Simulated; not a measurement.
# NiO2: densities and their differences, part 3 of 3

For NiO2 at its listed geometry, this session asks how the density differs from that of free atoms, which states sit where, how the density follows a moved atom, how the functional moves the density, where an added electron goes and how expansion changes the bonding charge.

DFT PBEsol, scalar-relativistic, plane waves, PAW. The steps go on from the part before.

## 8. The cell at 120 % of its volume

Fractional coordinates and the k mesh are kept.

Contents of input.yaml:

```yaml
crystal:
  lattice:
    - [2.5904427941, -1.4952137398, 0.0]
    - [2.5904427941, 1.4952137398, 0.0]
    - [-1.7080347942, 0.0, 4.8088549198]
  atoms:
    - { symbol: Ni, position: [0.0, 0.0, 0.0] }
    - { symbol: O, position: [0.738, 0.738, 0.231] }
    - { symbol: O, position: [0.262, 0.262, 0.769] }
magnetization:
  spin_polarized: true
basis:
  ecutwfc: 420
  fft_grid_basis: typed
kpoints:
  mp_grid: { grid: [12, 12, 6] }
hamiltonian:
  xc: pbesol
  pseudopotentials: { kind: paw }
scf:
  occupations: { method: gaussian, width: 0.05 }
output:
  forces: true
  stress: true
  eigenvalues: true
  bader: true
  write_density: true
  volumetric_format: npy
  populations: true
  elf: true
```

On the command line:

```sh
$ dft run input.yaml --threads 2 --pin off --max-ram 4096MiB --backend cpu --events-out ev --progress --plain --runs-dir out
```

Log:

```text
Warning: RAYON_NUM_THREADS=2 ignored (pool sized by the plan → 2); use --threads N
band count auto-derived: 20 (N_el = 30.0; filled up to band 15; 19 by the electrons, moments and atoms)
Engine: dft, aarch64-unknown-linux-gnu
Pseudopotentials: kind: paw
Pseudopotential: Ni, paw, valence charge 18, recommended cutoff 420 eV (normal), Ni.paw
Pseudopotential: O, paw, valence charge 6, recommended cutoff 420 eV (normal), O.paw
Functional definition: PBEsol
  exchange = pbesol_x
  correlation = pbesol_c
Crystal: 3 atoms, lattice volume = 37.252 Å³
Basis set: ecut = 420 eV, 707 PW (Γ), exchange–correlation on 40×40×72 points (8 copies of the dense FFT grid, shifted against one another)
Bands: 20, of which v1, the nominal top of the filled ones, is band 15 counted from 1 (14 counted from 0)
Symmetry: 4 space group operations
Space group: C2/m (ITA 12), of the structure as read, at distance tolerance 3.3e-5 Å
k-points: 242 of 864
Non-local potential: Ni, projectors of the file, l = 0: 3, l = 1: 2, l = 2: 3, l = 3: 1
Non-local potential: O, projectors of the file, l = 0: 2, l = 1: 2, l = 2: 1
PAW form: soft (Blöchl's): semilocal exchange-correlation on the pseudo side does not see the compensation charge
PAW frozen core: Ni, regenerated for the run's functional, and the local potential with it (the file was generated under x = pbe(κ = 0.804, μ = 0.2195149727645171), c = pbe(β = 0.06672455060314922))
PAW frozen core: O, regenerated for the run's functional, and the local potential with it (the file was generated under x = pbe(κ = 0.804, μ = 0.2195149727645171), c = pbe(β = 0.06672455060314922))
PAW one-centre angular grid: Ni, 590 points (default); XC on 64 Gauss nodes
PAW one-centre angular grid: O, 110 points (default); XC on 64 Gauss nodes
Initial density: superposition of atomic densities (chi_scale 0.1, normalization cell, long waves kept (reshape's long-wave potential 0.27 eV rms))
Initial wavefunctions: pseudopotential atomic-orbital guess
Functional: x = pbesol(κ = 0.804, μ = 0.12345679012345678), c = pbesol(β = 0.046)
SCF iter   1: F=—  HF=-6930.512040 eV  |F-HF|=—  |Δ(HF+E_count)|=         —  Δρ=2.12e-1 (↑2.12e-1 ↓2.12e-1)  dr2=6.05e1  dr2_m=0.00e0  M=0.000 μB ∫|m|=0.000 μB  β_m=0.30  ethr=3.10e-3  ⟨swp⟩=4.7  Hψ=20560  notcnv=0
preconditioner: auto → Kerker (q_TF=auto, 2.632 Å⁻¹)  [metal: Δε(μ)=0.003 eV  Ē_g=13.428 eV  σ=0.050 eV  W_gap=0.03  n_scr=16 (ndim 8)  ℏωp=28.5 eV  f_vac=0.129  D(μ)=2.25/eV (n_scr^D=28)]
spin=Collinear: Kerker preconditioning applied to the charge; magnetization (m = ρ↑ − ρ↓) channel mixes plain (no charge-response kernel on spin).
SCF iter   2: F=—  HF=-6924.020214 eV  |F-HF|=—  |Δ(HF+E_count)|=    6.49e0  Δρ=1.16e-1 (↑1.16e-1 ↓1.16e-1)  dr2=9.29e0  dr2_m=0.00e0  M=0.000 μB ∫|m|=0.000 μB  β_m=0.25  ethr=3.10e-3  ⟨swp⟩=4.0  Hψ=13715  notcnv=0  defer=142
preconditioner: auto → none  [insulator: Δε(μ)=0.786 eV  Ē_g=12.246 eV  σ=0.050 eV  W_gap=1.00  n_scr=16 (ndim 8)  ℏωp=28.5 eV  f_vac=0.098  D(μ)=0.00/eV (n_scr^D=0)  ε∞_Penn≈6.4]
SCF iter   3: F=—  HF=-6919.118855 eV  |F-HF|=—  |Δ(HF+E_count)|=    4.90e0  Δρ=1.80e-1 (↑1.80e-1 ↓1.80e-1)  dr2=3.01e-1  dr2_m=1.10e1  M=4.000 μB ∫|m|=4.000 μB  ethr=3.10e-3  ⟨swp⟩=3.0  Hψ=11627  notcnv=0  defer=242
Mixer restart at iter 3: flushing history
SCF iter   4: F=—  HF=-6921.363169 eV  |F-HF|=—  |Δ(HF+E_count)|=         —  Δρ=6.66e-2 (↑6.66e-2 ↓6.17e-2)  dr2=3.78e-1  dr2_m=1.28e0  M=2.352 μB ∫|m|=2.429 μB  β_m=0.25  ethr=1.00e-3  ⟨swp⟩=4.3  Hψ=26561  notcnv=0  defer=123
SCF iter   5: F=—  HF=-6921.432247 eV  |F-HF|=—  |Δ(HF+E_count)|=   6.91e-2  Δρ=7.36e-2 (↑7.36e-2 ↓5.17e-2)  dr2=6.45e-1  dr2_m=1.06e0  M=1.945 μB ∫|m|=2.041 μB  β_m=0.60  ethr=1.00e-3  ⟨swp⟩=3.0  Hψ=16857  notcnv=0  defer=287
SCF iter   6: F=—  HF=-6923.065632 eV  |F-HF|=—  |Δ(HF+E_count)|=    1.63e0  Δρ=1.89e-1 (↑6.54e-2 ↓1.89e-1)  dr2=1.56e1  dr2_m=2.66e0  M=1.197 μB ∫|m|=1.306 μB  β_m=0.22  ethr=1.00e-3  ⟨swp⟩=3.2  Hψ=22441  notcnv=0  defer=291  recentre
SCF iter   7: F=—  HF=-6921.827732 eV  |F-HF|=—  |Δ(HF+E_count)|=    1.24e0  Δρ=8.75e-2 (↑8.75e-2 ↓8.31e-2)  dr2=1.21e-1  dr2_m=2.41e0  M=0.638 μB ∫|m|=0.810 μB  β_m=0.76  ethr=1.00e-3  ⟨swp⟩=3.1  Hψ=23974  notcnv=0  defer=298
SCF iter   8: F=—  HF=-6922.405325 eV  |F-HF|=—  |Δ(HF+E_count)|=   5.78e-1  Δρ=6.78e-2 (↑6.78e-2 ↓5.62e-2)  dr2=2.12e-1  dr2_m=1.24e0  M=0.019 μB ∫|m|=0.319 μB  β_m=0.88  ethr=4.03e-4  ⟨swp⟩=2.3  Hψ=18988  notcnv=0  defer=287
SCF iter   9: F=—  HF=-6922.379664 eV  |F-HF|=—  |Δ(HF+E_count)|=   2.57e-2  Δρ=6.56e-2 (↑4.78e-2 ↓6.56e-2)  dr2=1.76e-1  dr2_m=1.04e0  M=0.005 μB ∫|m|=0.347 μB  β_m=0.82  ethr=4.03e-4  ⟨swp⟩=2.9  Hψ=20555  notcnv=0  defer=287
SCF iter  10: F=—  HF=-6922.381507 eV  |F-HF|=—  |Δ(HF+E_count)|=   1.84e-3  Δρ=6.58e-2 (↑5.29e-2 ↓6.58e-2)  dr2=3.24e-1  dr2_m=1.11e0  M=0.007 μB ∫|m|=0.355 μB  β_m=0.80  ethr=4.03e-4  ⟨swp⟩=2.5  Hψ=17613  notcnv=0  defer=305
SCF iter  11: F=—  HF=-6922.341064 eV  |F-HF|=—  |Δ(HF+E_count)|=   4.04e-2  Δρ=6.79e-2 (↑5.71e-2 ↓6.79e-2)  dr2=1.79e-1  dr2_m=1.26e0  M=0.011 μB ∫|m|=0.380 μB  β_m=0.90  ethr=4.03e-4  ⟨swp⟩=2.0  Hψ=11742  notcnv=0  defer=322
SCF iter  12: F=—  HF=-6922.332204 eV  |F-HF|=—  |Δ(HF+E_count)|=   8.86e-3  Δρ=6.94e-2 (↑5.95e-2 ↓6.94e-2)  dr2=1.93e-1  dr2_m=1.34e0  M=0.014 μB ∫|m|=0.400 μB  β_m=0.17  ethr=4.03e-4  ⟨swp⟩=1.0  Hψ=10262  notcnv=0  defer=323
SCF iter  13: F=—  HF=-6922.326241 eV  |F-HF|=—  |Δ(HF+E_count)|=   5.96e-3  Δρ=6.63e-2 (↑6.09e-2 ↓6.63e-2)  dr2=1.12e-1  dr2_m=1.31e0  M=0.013 μB ∫|m|=0.357 μB  β_m=0.39  ethr=4.03e-4  ⟨swp⟩=2.0  Hψ=11304  notcnv=0  defer=329
SCF iter  14: F=—  HF=-6922.359994 eV  |F-HF|=—  |Δ(HF+E_count)|=   3.38e-2  Δρ=6.28e-2 (↑5.47e-2 ↓6.28e-2)  dr2=1.24e-1  dr2_m=1.11e0  M=0.007 μB ∫|m|=0.364 μB  β_m=0.04  ethr=3.72e-4  ⟨swp⟩=2.0  Hψ=11989  notcnv=0  defer=401
SCF iter  15: F=—  HF=-6922.379090 eV  |F-HF|=—  |Δ(HF+E_count)|=   1.91e-2  Δρ=5.65e-2 (↑5.65e-2 ↓5.31e-2)  dr2=5.97e-2  dr2_m=9.73e-1  M=0.006 μB ∫|m|=0.316 μB  β_m=0.10  ethr=3.72e-4  ⟨swp⟩=3.0  Hψ=15339  notcnv=0  defer=401
SCF iter  16: F=—  HF=-6922.417127 eV  |F-HF|=—  |Δ(HF+E_count)|=   3.80e-2  Δρ=4.60e-2 (↑4.60e-2 ↓4.35e-2)  dr2=3.40e-2  dr2_m=6.48e-1  M=0.001 μB ∫|m|=0.328 μB  β_m=0.60  ethr=1.99e-4  ⟨swp⟩=2.3  Hψ=14212  notcnv=0  defer=456
SCF iter  17: F=—  HF=-6922.509988 eV  |F-HF|=—  |Δ(HF+E_count)|=   9.29e-2  Δρ=2.21e-2 (↑7.77e-3 ↓2.21e-2)  dr2=2.35e-1  dr2_m=2.30e-2  M=0.000 μB ∫|m|=0.168 μB  β_m=0.68  ethr=1.13e-4  ⟨swp⟩=2.3  Hψ=16987  notcnv=0  defer=456
SCF iter  18: F=—  HF=-6922.506393 eV  |F-HF|=—  |Δ(HF+E_count)|=   3.59e-3  Δρ=6.33e-3 (↑6.33e-3 ↓3.21e-3)  dr2=1.60e-2  dr2_m=2.98e-3  M=0.000 μB ∫|m|=0.081 μB  β_m=0.67  ethr=1.13e-4  ⟨swp⟩=2.3  Hψ=19189  notcnv=0  defer=465
SCF iter  19: F=—  HF=-6922.506283 eV  |F-HF|=—  |Δ(HF+E_count)|=   1.10e-4  Δρ=3.60e-3 (↑1.99e-3 ↓3.60e-3)  dr2=6.81e-3  dr2_m=6.87e-4  M=0.000 μB ∫|m|=0.042 μB  β_m=0.69  ethr=5.35e-5  ⟨swp⟩=2.2  Hψ=16785  notcnv=0  defer=479
SCF iter  20: F=—  HF=-6922.506044 eV  |F-HF|=—  |Δ(HF+E_count)|=   2.39e-4  Δρ=1.95e-3 (↑5.79e-4 ↓1.95e-3)  dr2=1.91e-3  dr2_m=2.18e-4  M=0.000 μB ∫|m|=0.025 μB  β_m=0.68  ethr=2.27e-5  ⟨swp⟩=2.1  Hψ=11964  notcnv=0  defer=479
Mixer restart at iter 20: flushing history
SCF iter  21: F=—  HF=-6922.506033 eV  |F-HF|=—  |Δ(HF+E_count)|=         —  Δρ=4.61e-4 (↑4.61e-4 ↓4.61e-4)  dr2=2.75e-4  dr2_m=0.00e0  M=0.000 μB ∫|m|=0.000 μB  β_m=0.68  ethr=6.36e-6  ⟨swp⟩=4.7  Hψ=13338  notcnv=0  defer=179
SCF iter  22: F=—  HF=-6922.507116 eV  |F-HF|=—  |Δ(HF+E_count)|=   1.08e-3  Δρ=3.35e-3 (↑3.35e-3 ↓3.35e-3)  dr2=1.41e-2  dr2_m=0.00e0  M=0.000 μB ∫|m|=0.000 μB  β_m=0.38  ethr=9.17e-7  ⟨swp⟩=2.0  Hψ=10648  notcnv=0  defer=219  recentre
SCF iter  23: F=—  HF=-6922.506015 eV  |F-HF|=—  |Δ(HF+E_count)|=   1.10e-3  Δρ=1.57e-4 (↑1.57e-4 ↓1.57e-4)  dr2=2.98e-5  dr2_m=0.00e0  M=0.000 μB ∫|m|=0.000 μB  β_m=0.40  ethr=9.17e-7  ⟨swp⟩=2.0  Hψ=8470  notcnv=0  defer=219
SCF iter  24: F=—  HF=-6922.506000 eV  |F-HF|=—  |Δ(HF+E_count)|=   1.52e-5  Δρ=3.33e-5 (↑3.33e-5 ↓3.33e-5)  dr2=1.40e-6  dr2_m=0.00e0  M=0.000 μB ∫|m|=0.000 μB  β_m=0.46  ethr=9.95e-8  ⟨swp⟩=1.0  Hψ=4598  notcnv=0  defer=219
SCF iter  25: F=-6922.506000 eV  HF=-6922.506000 eV  |F-HF|=1.68e-9  |Δ(HF+E_count)|=   6.96e-8  Δρ=1.82e-6 (↑1.82e-6 ↓1.82e-6)  dr2=2.37e-9  dr2_m=0.00e0  M=0.000 μB ∫|m|=0.000 μB  ethr=3.33e-10  ⟨swp⟩=6.7  Hψ=20735  notcnv=0
SCF 1 converged in 25 iterations: F = -6922.506000 eV  dr2 = 2.37e-9
SCF converged after 25 iterations
Magnetization: 0.0000 μB (15.0000 up, 15.0000 down)
Absolute magnetization: 0.0000 μB (∫|ρ↑−ρ↓|)
Spin contamination: 0.0000 ħ² per cell (⟨S²⟩ above its minimum at these occupations)
Per-site moments (μB) at R_I (Å): [(0.0, 0.8426230339743812), (0.0, 0.8426230339743812), (0.0, 0.8426230339743812)]
Free energy (F): -6922.506000 eV
Harris-Foulkes:  -6922.506000 eV  (|F-HF|=1.68e-9)
Internal energy: -6922.506000 eV  (E = F + TS)
E sigma→0 (E₀):  -6922.506000 eV
Fermi energy:    4.899354 eV
--- Per-component energies (eV) ---
  E_band       = -555.870212
  E_kinetic    = 609.989792
  E_local      = -5966.666615  (includes V_loc(G=0)·N_el)
  E_nonlocal   = 727.001500
  E_hartree    = 2470.439444
  E_xc         = -223.764144
  E_vxc        = -287.690237  (∫ρ·V_xc dr)
  E_paw        = -1890.226214  (= ΣΔE_a)
  E_vpaw       = -579.390321  (= ΣTr[D̂ρ^β])
  E_aug_tail   = 0.005200  (compensation charges beyond the density's cutoff)
  E_ewald      = -2649.552827
  E_core_change = 0.267865  (= ΣΔE_core)
  E_smearing   = -0.000000  (= −TS)
  E_closure    = 0.000000  (closes the sum)
  Σ components = -6922.506000   (vs F -6922.506000, Δ=0.00e0)
--- Forces (eV/Å), atoms counted from 1 ---
  atom   1  Ni     0.00000000     0.00000000     0.00000000
  atom   2  O      0.09471157     0.00000000    -3.25236578
  atom   3  O     -0.09471157    -0.00000000     3.25236578
  max |Σ_I F_I| component: 4.44e-16 eV/Å
--- Stress (GPa, compression-positive) ---
      -33.037700       0.000000       0.903489
        0.000000     -33.766441       0.000000
        0.903488       0.000000     -31.350161
  P = ⅓ Tr σ = -32.7181 GPa (-327.181 kbar)
--- Band table (eV; the first three rows and the last of 484) ---
  k-point 0 ↑: bands = ["-98.6189", "-59.1543", "-59.1243", "-59.0338", "-13.0476", "-11.6917", "0.0619", "0.9108", "0.9845", "3.1894", "3.2178", "4.0005", "4.0640", "4.1560", "4.3418", "6.0831", "6.1743", "10.4854", "14.5577", "18.3818"]
  k-point 1 ↑: bands = ["-98.6189", "-59.1543", "-59.1243", "-59.0338", "-13.0112", "-11.7427", "0.2067", "0.9171", "0.9894", "3.1897", "3.2181", "3.9077", "3.9795", "4.0485", "4.3304", "6.0929", "6.1882", "10.7841", "14.3914", "18.5686"]
  k-point 2 ↑: bands = ["-98.6189", "-59.1543", "-59.1243", "-59.0339", "-12.9288", "-11.8542", "0.5494", "0.9293", "0.9989", "3.1905", "3.2190", "3.3740", "3.9372", "4.0161", "4.3125", "6.1109", "6.2142", "11.4574", "13.9476", "19.0503"]
  k-point 241 ↓: bands = ["-98.6174", "-59.1592", "-59.1439", "-59.0313", "-11.8440", "-11.7976", "-0.0441", "1.1545", "1.2362", "1.4655", "2.9885", "3.1193", "3.4151", "3.5331", "3.9908", "5.5903", "6.0675", "15.2332", "15.5732", "18.4089"]
--- Löwdin populations: 3 sites ---
  site symbol       q [e]    m [muB]
     0     Ni     16.8106     0.0000
     1      O      6.5334     0.0000
     2      O      6.5334     0.0000
  spilling = 0.004087 (of n_electrons = 30.000000)
--- Bader charges: 3 sites ---
  site symbol  charge [e]  shift [e]    m [muB]
     0     Ni      1.2956     0.0057     0.0000
     1      O     -0.6478     0.0029     0.0000
     2      O     -0.6478     0.0029     0.0000
  estimated error of the sums over rays = 3.5e-4 e
```

Wall time 55 s (2 threads of Arm Neoverse N1, shared host); peak memory 0.53 GiB.

Deformation density at this volume.

Deformation density in a lattice plane of the grid's cell (edges 2.99 and 5.10 Å, at 0.000 of the third edge), which holds Ni.

Values in 10⁻³ e/Å³, 12 rows by 8 columns:
```
 250.35 -335.12  -12.61   11.55   12.17    1.75 -110.54 -267.73
 -12.71   -8.05   60.28   39.47   44.85   51.75  -15.43   11.93
 -22.87   21.37   41.23   19.02   40.47   27.26  -19.69  -34.67
 -11.50    5.51   17.86   20.47   10.80   -3.82  -18.75  -21.13
  -7.15   -1.18    3.83    2.81   -2.51   -8.03   -9.46   -9.63
  -5.18   -4.17   -3.43   -3.93   -4.91   -3.93   -3.43   -4.17
  -7.15   -9.63   -9.46   -8.03   -2.51    2.81    3.83   -1.18
 -11.50  -21.13  -18.75   -3.82   10.80   20.47   17.86    5.51
 -22.87  -34.67  -19.69   27.26   40.47   19.02   41.23   21.37
 -12.71   11.93  -15.43   51.75   44.85   39.47   60.28   -8.05
 250.35 -267.73 -110.54    1.75   12.17   11.55  -12.61 -335.12
 -74.10  128.17    7.29  -19.94  -11.78  -19.94    7.29  128.17
```
Columns run along the first of these edges and rows up along the second, over one cell in 8 and 12 even steps from the bottom left corner. Atoms in the plane (fractional): Ni at (0.00, 0.00).

**Where does charge go when the atoms form this crystal?**

Ni–O (2.04 Å): Δρ is +0.04 e/Å³ at the midpoint.
Outside the cores the largest gain is 0.16 e/Å³, at the edge of the O core regions, and the largest loss 0.05 e/Å³, 1.3 Å from a Ni nucleus.
In all about 0.21 e an atom is rearranged against the free atoms.
Bader charges: Ni +1.30 and O −0.65 e.

## 9. What came out

The summary covers parts 1 to 3.

| quantity | value |
| --- | --- |
| gap on the mesh | 0.68 eV |
| pressure | -17.4 GPa |
| Bader charges | Ni +1.36, O -0.68 e |
| the top of the valence band | O 2p (50 %) and Ni 3d (50 %) |
| the bottom of the conduction band | O 2p (50 %) and Ni 3d (45 %) |
| stiffness against the shift of Ni1 | 24.4 eV/Å² |
| with LDA | gap 0.61 eV, -23.9 GPa, 39 s against 43 s |
| at 120 % volume | -32.7 GPa, gap 0.55 eV, Bader Ni +1.30, O -0.65 e |

In words: LDA has more density at the edge of the Ni core regions (up to 0.005 e/Å³) and less at the edge of the O core regions (by 0.01 e/Å³). In space (atomic cells sized by Bader volumes, not orbital character) the change of density that the added electron brings, screening included, divides as O about 75 % and Ni about 25 %; this need not match the band edge's orbital character. Ni–O goes from 1.92 to 2.04 Å with the volume, and the deformation density at its midpoint from +0.06 to +0.04 e/Å³.

These are semilocal Kohn-Sham gaps, which aren't the measured quantity. Such gaps usually fall short of the measured ones. In a charged cell the pressure and stress hold a term of the neutralising background, so they aren't those of the solid.
